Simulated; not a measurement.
# LiZr3N2: from a guess to a relaxed structure, part 2 of 3

The task: take a trial cell of LiZr3N2 to zero force and stress.

DFT PBE, scalar-relativistic, plane waves, PAW. Earlier steps stand in the parts before.

## 3. A loose first relaxation

input.yaml reads:

```yaml
crystal:
  lattice:
    - [2.48521689, 1.43484064, 4.08367128]
    - [-2.48521689, 1.43484064, 4.08367128]
    - [0.0, -2.86968128, 4.08367128]
  atoms:
    - { symbol: Li, position: [0.5, 0.5, 0.5] }
    - { symbol: Zr, position: [0.0, 0.5, 0.5] }
    - { symbol: Zr, position: [0.5, 0.5, 0.0] }
    - { symbol: Zr, position: [0.5, 0.0, 0.5] }
    - { symbol: "N", position: [0.12468, 0.12468, 0.12468] }
    - { symbol: "N", position: [0.87532, 0.87532, 0.87532] }
basis:
  ecutwfc: 420
kpoints:
  mp_grid: { grid: [6, 6, 6] }
hamiltonian:
  xc: pbe
scf:
  occupations: { method: gaussian, width: 0.1 }
  lower_state_search: "off"
output:
  forces: true
  stress: true
  eigenvalues: true
relax:
  adjacent_minimum: "off"
  f_tol: 0.04
  max_steps: 70
  cell: { stress_tol: 0.4 }
```

The run is started by

```bash
> dft run input.yaml --threads 1 --pin off --max-ram 2560MiB --backend cpu --events-out ev --progress --plain --runs-dir out
```

Log:

```text
Warning: RAYON_NUM_THREADS=1 ignored (pool sized by the plan → 1); use --threads N
Engine: dft, x86_64-unknown-linux-gnu
Pseudopotentials: kind: paw
Pseudopotential: Li, paw, valence charge 3, recommended cutoff 420 eV (normal), Li.paw
Pseudopotential: Zr, paw, valence charge 12, recommended cutoff 420 eV (normal), Zr.paw
Pseudopotential: N, paw, valence charge 5, recommended cutoff 420 eV (normal), N.paw
Functional definition: PBE
  parameter kappa = 0.804
  parameter beta = 0.06672455060314922
  exchange = pbe_x(kappa = kappa, mu = beta*pi^2/3)
  correlation = pbe_c(beta = beta)
Crystal: 6 atoms, lattice volume = 87.372 Å³
Basis set: ecut = 420 eV, 1705 PW (Γ), exchange–correlation on 72×72×72 points (8 copies of the dense FFT grid, shifted against one another)
Bands: 31, of which v1, the nominal top of the filled ones, is band 25 counted from 1 (24 counted from 0)
Symmetry: 12 space group operations
Space group: R-3m (ITA 166), of the structure as read, at distance tolerance 4.4e-5 Å
k-points: 32 of 216
Non-local potential: Li, projectors of the file, l = 0: 3, l = 1: 2, l = 2: 1
Non-local potential: Zr, projectors of the file, l = 0: 3, l = 1: 2, l = 2: 2, l = 3: 2
Non-local potential: N, projectors of the file, l = 0: 2, l = 1: 2, l = 2: 1
PAW form: soft (Blöchl's): semilocal exchange-correlation on the pseudo side does not see the compensation charge
PAW one-centre angular grid: Li, 110 points (default); XC on 64 Gauss nodes
PAW one-centre angular grid: Zr, 590 points (default); XC on 64 Gauss nodes
PAW one-centre angular grid: N, 110 points (default); XC on 64 Gauss nodes
Initial density: superposition of atomic densities (neutral atoms: chi_scale 0, normalization atom), corrected by the library's trained network
Initial wavefunctions: pseudopotential atomic-orbital guess
Functional: x = pbe(κ = 0.804, μ = 0.2195149727645171), c = pbe(β = 0.06672455060314922)
SCF iter   1: F=—  HF=-13515.149992 eV  |F-HF|=—  |Δ(HF+E_count)|=         —  Δρ=9.73e-3  dr2=9.60e-2  ethr=1.77e-3  ⟨swp⟩=5.0  Hψ=4121  notcnv=0
preconditioner: auto → Kerker (q_TF=auto, 2.478 Å⁻¹)  [metal: Δε(μ)=0.025 eV  Ē_g=5.810 eV  σ=0.100 eV  W_gap=0.14  n_scr=14 (ndim 8)  ℏωp=19.1 eV  f_vac=0.000  D(μ)=3.45/eV (n_scr^D=26)]
SCF iter   2: F=—  HF=-13515.134281 eV  |F-HF|=—  |Δ(HF+E_count)|=   1.57e-2  Δρ=5.56e-3  dr2=3.70e-2  ethr=1.96e-4  ⟨swp⟩=1.0  Hψ=1248  notcnv=0
SCF iter   3: F=—  HF=-13515.126669 eV  |F-HF|=—  |Δ(HF+E_count)|=   7.61e-3  Δρ=9.16e-4  dr2=1.08e-3  ethr=7.54e-5  ⟨swp⟩=2.7  Hψ=1614  notcnv=0
SCF iter   4: F=—  HF=-13515.126565 eV  |F-HF|=—  |Δ(HF+E_count)|=   1.04e-4  Δρ=2.77e-4  dr2=9.54e-5  ethr=2.20e-6  ⟨swp⟩=2.6  Hψ=1434  notcnv=0
SCF iter   5: F=—  HF=-13515.126556 eV  |F-HF|=—  |Δ(HF+E_count)|=   9.10e-6  Δρ=6.61e-5  dr2=4.65e-6  ethr=1.95e-7  ⟨swp⟩=2.2  Hψ=1286  notcnv=0  defer=15
SCF iter   6: F=—  HF=-13515.126556 eV  |F-HF|=—  |Δ(HF+E_count)|=   3.48e-9  Δρ=1.35e-5  dr2=1.89e-7  ethr=9.49e-9  ⟨swp⟩=2.3  Hψ=1611  notcnv=0  defer=16
SCF iter   7: F=-13515.126556 eV  HF=-13515.126556 eV  |F-HF|=1.32e-9  |Δ(HF+E_count)|=   1.64e-8  Δρ=3.67e-6  dr2=1.09e-8  ethr=2.04e-10  ⟨swp⟩=8.5  Hψ=3872  notcnv=0
SCF 1 converged in 7 iterations: F = -13515.126556 eV  dr2 = 1.09e-8
relax step   1: F+E_penalty+E_count = -13515.12655577 eV  Δ(F+E_penalty+E_count) = +0.000e0 eV  max|allowed force component| = 8.329e-1 eV/Å  Δτ_max = 0.0000 Å  P = +8.766 GPa  Ω = 87.372 Å³  (7 SCF iters, dr2 threshold 1.00e-7 eV, accepted)
Crystal: 6 atoms, lattice volume = 90.631 Å³
Basis set: ecut = 420 eV, 1771 PW (Γ), exchange–correlation on 72×72×72 points (8 copies of the dense FFT grid, shifted against one another)
Initial density: handed on by an earlier stage of this run
Initial wavefunctions: those handed on with the density
iter 1 solved again at ethr=8.40e-4 eV; its pass at ethr=3.10e-3 eV (dr2=4.12e-1 eV) is discarded
SCF iter   1: F=—  HF=-13516.196354 eV  |F-HF|=—  |Δ(HF+E_count)|=         —  Δρ=1.56e-2  dr2=4.12e-1  ethr=8.40e-4  ⟨swp⟩=1.0  Hψ=5798  notcnv=0
preconditioner: auto → Kerker (q_TF=auto, 2.463 Å⁻¹)  [metal: Δε(μ)=0.019 eV  Ē_g=5.683 eV  σ=0.100 eV  W_gap=0.11  n_scr=20 (ndim 8)  ℏωp=18.7 eV  f_vac=0.000  D(μ)=5.14/eV (n_scr^D=56)]
SCF iter   2: F=—  HF=-13516.135310 eV  |F-HF|=—  |Δ(HF+E_count)|=   6.10e-2  Δρ=8.39e-3  dr2=1.28e-1  ethr=8.40e-4  ⟨swp⟩=1.0  Hψ=992  notcnv=0
SCF iter   3: F=—  HF=-13516.104634 eV  |F-HF|=—  |Δ(HF+E_count)|=   3.07e-2  Δρ=1.41e-3  dr2=3.78e-3  ethr=2.62e-4  ⟨swp⟩=2.2  Hψ=1390  notcnv=0
SCF iter   4: F=—  HF=-13516.103633 eV  |F-HF|=—  |Δ(HF+E_count)|=   1.00e-3  Δρ=4.20e-4  dr2=1.85e-4  ethr=7.72e-6  ⟨swp⟩=2.0  Hψ=1357  notcnv=0
SCF iter   5: F=—  HF=-13516.103624 eV  |F-HF|=—  |Δ(HF+E_count)|=   9.20e-6  Δρ=1.08e-4  dr2=1.04e-5  ethr=3.77e-7  ⟨swp⟩=2.0  Hψ=1649  notcnv=0
SCF iter   6: F=—  HF=-13516.103626 eV  |F-HF|=—  |Δ(HF+E_count)|=   2.51e-6  Δρ=2.39e-5  dr2=6.38e-7  ethr=2.13e-8  ⟨swp⟩=2.1  Hψ=1616  notcnv=0
SCF iter   7: F=-13516.103627 eV  HF=-13516.103627 eV  |F-HF|=8.21e-9  |Δ(HF+E_count)|=   1.12e-7  Δρ=5.64e-6  dr2=3.91e-8  ethr=1.22e-9  ⟨swp⟩=6.7  Hψ=3734  notcnv=0
SCF 2 converged in 7 iterations: F = -13516.103627 eV  dr2 = 3.91e-8
relax step   2: F+E_penalty+E_count = -13516.10362652 eV  Δ(F+E_penalty+E_count) = -9.771e-1 eV  max|allowed force component| = 3.463e-1 eV/Å  Δτ_max = 0.1311 Å  P = +1.551 GPa  Ω = 90.631 Å³  energy of the carried Pulay correction = -4.646e-3 eV  (7 SCF iters, dr2 threshold 6.00e-7 eV, accepted)
Crystal: 6 atoms, lattice volume = 89.122 Å³
iter 1 solved again at ethr=2.58e-4 eV; its pass at ethr=3.10e-3 eV (dr2=1.27e-1 eV) is discarded
SCF iter   1: F=—  HF=-13516.560235 eV  |F-HF|=—  |Δ(HF+E_count)|=         —  Δρ=1.09e-2  dr2=1.28e-1  ethr=2.58e-4  ⟨swp⟩=1.1  Hψ=5723  notcnv=0
preconditioner: auto → Kerker (q_TF=auto, 2.469 Å⁻¹)  [metal: Δε(μ)=0.009 eV  Ē_g=5.674 eV  σ=0.100 eV  W_gap=0.05  n_scr=20 (ndim 8)  ℏωp=18.9 eV  f_vac=0.000  D(μ)=4.66/eV (n_scr^D=50)]
SCF iter   2: F=—  HF=-13516.536781 eV  |F-HF|=—  |Δ(HF+E_count)|=   2.35e-2  Δρ=5.71e-3  dr2=4.24e-2  ethr=2.58e-4  ⟨swp⟩=1.0  Hψ=992  notcnv=0
SCF iter   3: F=—  HF=-13516.526658 eV  |F-HF|=—  |Δ(HF+E_count)|=   1.01e-2  Δρ=1.03e-3  dr2=1.37e-3  ethr=8.66e-5  ⟨swp⟩=2.2  Hψ=1244  notcnv=0
SCF iter   4: F=—  HF=-13516.526373 eV  |F-HF|=—  |Δ(HF+E_count)|=   2.85e-4  Δρ=2.19e-4  dr2=4.27e-5  ethr=2.81e-6  ⟨swp⟩=2.0  Hψ=1368  notcnv=0
SCF iter   5: F=—  HF=-13516.526375 eV  |F-HF|=—  |Δ(HF+E_count)|=   1.44e-6  Δρ=4.23e-5  dr2=1.89e-6  ethr=8.71e-8  ⟨swp⟩=2.1  Hψ=1324  notcnv=0
SCF iter   6: F=-13516.526375 eV  HF=-13516.526375 eV  |F-HF|=2.94e-8  |Δ(HF+E_count)|=   7.77e-8  Δρ=1.12e-5  dr2=1.13e-7  ethr=1.22e-9  ⟨swp⟩=6.7  Hψ=4435  notcnv=0
SCF 3 converged in 6 iterations: F = -13516.526375 eV  dr2 = 1.13e-7
relax step   3: F+E_penalty+E_count = -13516.52637462 eV  Δ(F+E_penalty+E_count) = -4.227e-1 eV  max|allowed force component| = 8.727e-1 eV/Å  Δτ_max = 0.0655 Å  P = +1.108 GPa  Ω = 89.122 Å³  energy of the carried Pulay correction = -2.516e-3 eV  (6 SCF iters, dr2 threshold 6.00e-7 eV, accepted)
[... from here on, the SCF cycles and remarks between the steps are left out ...]
relax step   4: F+E_penalty+E_count = -13517.14624199 eV  Δ(F+E_penalty+E_count) = -6.199e-1 eV  max|allowed force component| = 1.239e0 eV/Å  Δτ_max = 0.1104 Å  P = +1.641 GPa  Ω = 87.606 Å³  energy of the carried Pulay correction = -3.403e-4 eV  (6 SCF iters, dr2 threshold 6.00e-7 eV, accepted)
relax step   5: F+E_penalty+E_count = -13517.93121648 eV  Δ(F+E_penalty+E_count) = -7.850e-1 eV  max|allowed force component| = 1.545e0 eV/Å  Δτ_max = 0.1356 Å  P = +3.329 GPa  Ω = 86.226 Å³  energy of the carried Pulay correction = +1.674e-3 eV  (7 SCF iters, dr2 threshold 6.00e-7 eV, accepted)
relax step   6: F+E_penalty+E_count = -13518.49590979 eV  Δ(F+E_penalty+E_count) = -5.647e-1 eV  max|allowed force component| = 1.773e0 eV/Å  Δτ_max = 0.0946 Å  P = +0.677 GPa  Ω = 89.503 Å³  energy of the carried Pulay correction = -3.057e-3 eV  (6 SCF iters, dr2 threshold 6.00e-7 eV, accepted)
relax step   7: F+E_penalty+E_count = -13519.25028682 eV  Δ(F+E_penalty+E_count) = -7.544e-1 eV  max|allowed force component| = 1.551e0 eV/Å  Δτ_max = 0.1949 Å  P = +3.025 GPa  Ω = 91.657 Å³  energy of the carried Pulay correction = -6.073e-3 eV  (7 SCF iters, dr2 threshold 6.00e-7 eV, accepted)
relax step   8: F+E_penalty+E_count = -13519.87663343 eV  Δ(F+E_penalty+E_count) = -6.263e-1 eV  max|allowed force component| = 1.268e0 eV/Å  Δτ_max = 0.1950 Å  P = +4.992 GPa  Ω = 95.026 Å³  energy of the carried Pulay correction = -1.065e-2 eV  (6 SCF iters, dr2 threshold 6.00e-7 eV, accepted)
relax step   9: F+E_penalty+E_count = -13520.46491903 eV  Δ(F+E_penalty+E_count) = -5.883e-1 eV  max|allowed force component| = 1.251e0 eV/Å  Δτ_max = 0.1951 Å  P = +4.002 GPa  Ω = 100.617 Å³  energy of the carried Pulay correction = -1.788e-2 eV  (7 SCF iters, dr2 threshold 6.00e-7 eV, accepted)
relax step  10: F+E_penalty+E_count = -13520.98893632 eV  Δ(F+E_penalty+E_count) = -5.240e-1 eV  max|allowed force component| = 1.254e0 eV/Å  Δτ_max = 0.1950 Å  P = +2.696 GPa  Ω = 106.264 Å³  energy of the carried Pulay correction = -2.476e-2 eV  (6 SCF iters, dr2 threshold 6.00e-7 eV, accepted)
relax step  11: F+E_penalty+E_count = -13521.38915040 eV  Δ(F+E_penalty+E_count) = -4.002e-1 eV  max|allowed force component| = 8.625e-1 eV/Å  Δτ_max = 0.1950 Å  P = +2.930 GPa  Ω = 110.541 Å³  energy of the carried Pulay correction = -2.972e-2 eV  (7 SCF iters, dr2 threshold 6.00e-7 eV, accepted)
relax step  12: F+E_penalty+E_count = -13521.65115695 eV  Δ(F+E_penalty+E_count) = -2.620e-1 eV  max|allowed force component| = 9.116e-1 eV/Å  Δτ_max = 0.2000 Å  P = -2.599 GPa  Ω = 120.990 Å³  energy of the carried Pulay correction = -4.099e-2 eV  (8 SCF iters, dr2 threshold 6.00e-7 eV, accepted)
relax step  13: F+E_penalty+E_count = -13521.75704375 eV  Δ(F+E_penalty+E_count) = -1.059e-1 eV  max|allowed force component| = 1.590e-1 eV/Å  Δτ_max = 0.1963 Å  P = +3.842 GPa  Ω = 121.154 Å³  energy of the carried Pulay correction = -4.116e-2 eV  (7 SCF iters, dr2 threshold 6.00e-7 eV, accepted)
relax step  14: F+E_penalty+E_count = -13521.83627170 eV  Δ(F+E_penalty+E_count) = -7.923e-2 eV  max|allowed force component| = 1.296e-1 eV/Å  Δτ_max = 0.0980 Å  P = -0.527 GPa  Ω = 124.843 Å³  energy of the carried Pulay correction = -4.487e-2 eV  (7 SCF iters, dr2 threshold 6.00e-7 eV, accepted)
relax step  15: F+E_penalty+E_count = -13521.84576323 eV  Δ(F+E_penalty+E_count) = -9.492e-3 eV  max|allowed force component| = 9.296e-2 eV/Å  Δτ_max = 0.0453 Å  P = -0.631 GPa  Ω = 124.630 Å³  energy of the carried Pulay correction = -4.466e-2 eV  (6 SCF iters, dr2 threshold 6.00e-7 eV, accepted)
relax step  16: F+E_penalty+E_count = -13521.84880105 eV  Δ(F+E_penalty+E_count) = -3.038e-3 eV  max|allowed force component| = 1.120e-3 eV/Å  Δτ_max = 0.0296 Å  P = +0.069 GPa  Ω = 124.223 Å³  energy of the carried Pulay correction = -4.426e-2 eV  (6 SCF iters, dr2 threshold 6.00e-7 eV, accepted)
relax step  17: F+E_penalty+E_count = -13523.45228780 eV  Δ(F+E_penalty+E_count) = -1.603e0 eV  max|allowed force component| = 1.724e-1 eV/Å  Δτ_max = 0.0000 Å  P = +9.605 GPa  Ω = 124.223 Å³  stress off target by 1.38e1 GPa  SCF on the basis re-selected at this cell (its energy is not comparable with the rows above)  (7 SCF iters)
relax step  18: F+E_penalty+E_count = -13523.97516874 eV  Δ(F+E_penalty+E_count) = -5.229e-1 eV  max|allowed force component| = 1.013e-2 eV/Å  Δτ_max = 0.1678 Å  P = +4.605 GPa  Ω = 129.648 Å³  energy of the carried Pulay correction = -6.566e-3 eV  (7 SCF iters, dr2 threshold 6.00e-7 eV, accepted)
relax step  19: F+E_penalty+E_count = -13524.08974777 eV  Δ(F+E_penalty+E_count) = -1.146e-1 eV  max|allowed force component| = 1.923e-1 eV/Å  Δτ_max = 0.1913 Å  P = -0.026 GPa  Ω = 140.027 Å³  energy of the carried Pulay correction = -1.699e-2 eV  (7 SCF iters, dr2 threshold 6.00e-7 eV, accepted)
relax step  20: F+E_penalty+E_count = -13524.08912486 eV  Δ(F+E_penalty+E_count) = +6.229e-4 eV  max|allowed force component| = 1.749e-1 eV/Å  Δτ_max = 0.0759 Å  P = -0.537 GPa  Ω = 140.342 Å³  energy of the carried Pulay correction = -1.711e-2 eV  (6 SCF iters, dr2 threshold 6.00e-7 eV, rejected (line search))
relax step  21: F+E_penalty+E_count = -13524.09773853 eV  Δ(F+E_penalty+E_count) = -7.991e-3 eV  max|allowed force component| = 3.421e-2 eV/Å  Δτ_max = 0.0371 Å  P = -0.042 GPa  Ω = 139.573 Å³  energy of the carried Pulay correction = -1.651e-2 eV  (7 SCF iters, accepted)
iter 1 solved again at ethr=3.00e-7 eV; its pass at ethr=3.10e-3 eV (dr2=1.47e-4 eV) is discarded
SCF iter   1: F=—  HF=-13524.129768 eV  |F-HF|=—  |Δ(HF+E_count)|=         —  Δρ=6.11e-4  dr2=1.03e-4  ethr=3.00e-7  ⟨swp⟩=3.2  Hψ=6892  notcnv=0
preconditioner: auto → LDOS  [metal: Δε(μ)=0.003 eV  Ē_g=5.810 eV  σ=0.100 eV  W_gap=0.02  n_scr=26 (ndim 8)  ℏωp=15.1 eV  f_vac=0.056  D(μ)=6.85/eV (n_scr^D=62)  β→1.0]
SCF iter   2: F=—  HF=-13524.130434 eV  |F-HF|=—  |Δ(HF+E_count)|=   6.66e-4  Δρ=3.19e-4  dr2=1.42e-4  ethr=2.10e-7  ⟨swp⟩=2.0  Hψ=1355  notcnv=0
SCF iter   3: F=—  HF=-13524.130403 eV  |F-HF|=—  |Δ(HF+E_count)|=   3.07e-5  Δρ=5.88e-5  dr2=2.45e-6  ethr=2.10e-7  ⟨swp⟩=2.0  Hψ=1319  notcnv=0
SCF iter   4: F=—  HF=-13524.130410 eV  |F-HF|=—  |Δ(HF+E_count)|=   6.45e-6  Δρ=6.12e-6  dr2=2.10e-8  ethr=5.01e-9  ⟨swp⟩=2.0  Hψ=1345  notcnv=0
SCF iter   5: F=-13524.130410 eV  HF=-13524.130410 eV  |F-HF|=8.22e-10  |Δ(HF+E_count)|=   4.06e-8  Δρ=8.97e-7  dr2=1.70e-9  ethr=7.84e-12  ⟨swp⟩=5.8  Hψ=3849  notcnv=0
SCF 22 converged in 5 iterations: F = -13524.130410 eV  dr2 = 1.70e-9
relax step  22: F+E_penalty+E_count = -13524.13040975 eV  Δ(F+E_penalty+E_count) = -3.267e-2 eV  max|allowed force component| = 3.081e-2 eV/Å  Δτ_max = 0.0000 Å  P = +0.237 GPa  Ω = 139.573 Å³  stress off target by 2.86e-1 GPa  SCF on the basis re-selected at this cell (its energy is not comparable with the rows above)  (5 SCF iters)
basis re-selected at this cell: Δ(F+E_penalty+E_count) = -3.267e-2 eV, ΔP = +0.278 GPa vs the last step (what re-selecting the basis moved, of the pressure what is left beyond the Pulay correction that the steps carried, after the strain that the cell walked since its last selection, with what the two solves' SCF thresholds leave and, on support functions, any second-order correction that the steps lacked; it is no measure of the basis error at this ecutwfc). This SCF's stress stands 2.86e-1 GPa from its target on what of the cell is left free (relax.cell.stress_tol is 4.00e-1 GPa) and its largest allowed force component is 3.08e-2 eV/Å (relax.f_tol is 4.00e-2 eV/Å): within both
SCF converged after 5 iterations
Free energy (F): -13524.130410 eV
Harris-Foulkes:  -13524.130410 eV  (|F-HF|=8.22e-10)
Internal energy: -13524.096177 eV  (E = F + TS)
E sigma→0 (E₀):  -13524.113293 eV
Entropy (-TS):   -0.034233 eV (-5.705 meV/atom)
Fermi energy:    7.197744 eV
--- Per-component energies (eV) ---
  E_band       = -642.225130
  E_kinetic    = 1277.029863
  E_local      = -3989.761783  (includes V_loc(G=0)·N_el)
  E_nonlocal   = 297.164621
  E_hartree    = 1398.675777
  E_xc         = -611.991364
  E_vxc        = -733.903529  (∫ρ·V_xc dr)
  E_paw        = -9136.271038  (= ΣΔE_a)
  E_vpaw       = -290.107583  (= ΣTr[D̂ρ^β])
  E_aug_tail   = 0.000254  (compensation charges beyond the density's cutoff)
  E_ewald      = -2758.942506
  E_smearing   = -0.034233  (= −TS)
  E_closure    = -0.000000  (closes the sum)
  Σ components = -13524.130410   (vs F -13524.130410, Δ=0.00e0)
--- Forces (eV/Å), atoms counted from 1 ---
  atom   1  Li     0.00000000     0.00000000     0.00000000
  atom   2  Zr     0.00000000    -0.00000000    -0.00000000
  atom   3  Zr     0.00000000    -0.00000000     0.00000000
  atom   4  Zr    -0.00000000     0.00000000     0.00000000
  atom   5  N      0.00000000     0.00000000    -0.03081388
  atom   6  N      0.00000000    -0.00000000     0.03081388
  max |Σ_I F_I| component: 1.35e-28 eV/Å
--- Stress (GPa, compression-positive) ---
        0.286425      -0.000000       0.000000
       -0.000000       0.286425      -0.000000
        0.000000       0.000000       0.137208
  P = ⅓ Tr σ = 0.2367 GPa (2.367 kbar)
--- Band table (eV; the first three rows and the last of 32) ---
  k-point 0: bands = ["-42.3840", "-42.3484", "-42.3484", "-38.1490", "-20.8294", "-20.5307", "-20.5307", "-20.4121", "-20.3854", "-20.3854", "-20.3294", "-20.3168", "-20.3168", "-7.5727", "-5.5689", "1.8887", "1.8887", "2.6875", "4.0468", "4.4389", "5.1293", "5.1293", "6.2958", "6.2958", "7.2961", "7.2961", "7.6526", "8.7492", "8.7492", "9.1350", "9.1350"]
  k-point 1: bands = ["-42.3818", "-42.3504", "-42.3484", "-38.1495", "-20.8033", "-20.5283", "-20.5210", "-20.4163", "-20.3861", "-20.3847", "-20.3444", "-20.3330", "-20.3222", "-7.4687", "-5.7162", "1.9748", "2.0854", "2.7623", "4.0073", "4.4448", "4.8615", "4.8660", "6.3833", "6.3998", "7.2922", "7.4385", "7.6407", "8.2599", "8.5342", "9.1566", "9.2826"]
  k-point 2: bands = ["-42.3764", "-42.3555", "-42.3484", "-38.1505", "-20.7376", "-20.5232", "-20.4952", "-20.4315", "-20.4205", "-20.3877", "-20.3744", "-20.3420", "-20.3328", "-7.1903", "-6.0772", "2.1800", "2.6097", "2.9647", "3.7743", "4.0880", "4.3873", "4.8591", "6.2112", "6.6673", "7.1816", "7.4266", "7.6771", "7.9932", "8.5204", "9.1785", "9.3165"]
  k-point 31: bands = ["-42.3710", "-42.3536", "-42.3536", "-38.1548", "-20.8338", "-20.5322", "-20.5322", "-20.4570", "-20.3780", "-20.3254", "-20.3254", "-20.3163", "-20.3163", "-7.6407", "-5.4900", "1.8324", "1.8324", "2.8153", "4.1586", "4.9770", "4.9770", "5.1835", "5.1835", "6.5245", "7.9185", "8.0934", "8.0934", "8.5023", "8.5023", "9.4809", "9.5162"]
--- Relaxed structure (20 steps of the walk, 19 accepted, 2 SCFs on fresh bases) ---
  F+E_penalty+E_count = -13524.13040975 eV   max|allowed force component| = 3.081e-2 eV/Å   (the final SCF, on the basis selected at the relaxed cell)
  cell:  # Å, volume = 139.5733 Å³
    - [3.562263564004277, 2.056673827602265, 3.175115152284574]
    - [-3.562263564004277, 2.056673827602265, 3.175115152284574]
    - [-1.1278625211090745e-33, -4.11334765520453, 3.175115152284574]
  atoms:
    - { symbol: Li, position: [0.4999999999999999, 0.4999999999999999, 0.4999999999999999] }
    - { symbol: Zr, position: [0.0, 0.5, 0.49999999999999994] }
    - { symbol: Zr, position: [0.49999999999999994, 0.49999999999999994, 5.551115123125783e-17] }
    - { symbol: Zr, position: [0.5, 0.0, 0.49999999999999994] }
    - { symbol: N, position: [0.29944564172540034, 0.29944564172540034, 0.29944564172540034] }
    - { symbol: N, position: [0.7005543582746, 0.7005543582746, 0.7005543582746] }
```

Wall time 5.4 min (1 thread of Intel Xeon at 2.50GHz (Skylake/Cascade Lake), shared host); peak memory 0.48 GiB.

Step by step:

| step | energy from step 1 (eV/cell) | largest force component (eV/Å) | pressure (GPa) | volume (Å³) |
| --- | --- | --- | --- | --- |
| 1 | 0.0000 | 0.8329 | 8.77 | 87.37 |
| 2 | -0.9771 | 0.3463 | 1.55 | 90.63 |
| 3 | -1.3998 | 0.8727 | 1.11 | 89.12 |
| 4 | -2.0197 | 1.2391 | 1.64 | 87.61 |
| 5 | -2.8047 | 1.5455 | 3.33 | 86.23 |
| 6 | -3.3694 | 1.7730 | 0.68 | 89.50 |
| 7 | -4.1237 | 1.5507 | 3.03 | 91.66 |
| 8 | -4.7501 | 1.2685 | 4.99 | 95.03 |
| 9 | -5.3384 | 1.2515 | 4.00 | 100.62 |
| 10 | -5.8624 | 1.2537 | 2.70 | 106.26 |
| 11 | -6.2626 | 0.8625 | 2.93 | 110.54 |
| 12 | -6.5246 | 0.9116 | -2.60 | 120.99 |
| 13 | -6.6305 | 0.1590 | 3.84 | 121.15 |
| 14 | -6.7097 | 0.1296 | -0.53 | 124.84 |
| 15 | -6.7192 | 0.0930 | -0.63 | 124.63 |
| 16 | -6.7222 | 0.0011 | 0.07 | 124.22 |
| 17 | -8.3257 | 0.1724 | 9.61 | 124.22 |
| 18 | -8.8486 | 0.0101 | 4.60 | 129.65 |
| 19 | -8.9632 | 0.1923 | -0.03 | 140.03 |
| 20 | -8.9626 | 0.1749 | -0.54 | 140.34 |
| 21 | -8.9712 | 0.0342 | -0.04 | 139.57 |
| 22 | -9.0039 | 0.0308 | 0.24 | 139.57 |

Step 1 is the start. Steps 17, 22 each repeat the geometry before them on a plane-wave basis chosen anew, so the energy can jump there without any move. Step 20 was tried and not accepted.

Lengths and angles in the start's conventional setting:

|  | before | after | change |
| --- | --- | --- | --- |
| a (Å) | 4.970 | 7.125 | +43.3 % |
| b (Å) | 4.970 | 7.125 | +43.3 % |
| c (Å) | 12.251 | 9.525 | -22.2 % |
| volume (Å³/atom) | 14.56 | 23.26 | +59.7 % |
| shortest distance (Å) | 2.485 | 1.910 | -23.1 % |
| space group (0.01 Å) | R-3m | R-3m | same |

The run keeps the 12 symmetry operations of the start, so it could not have lowered the symmetry.

[end of part 2 of 3]
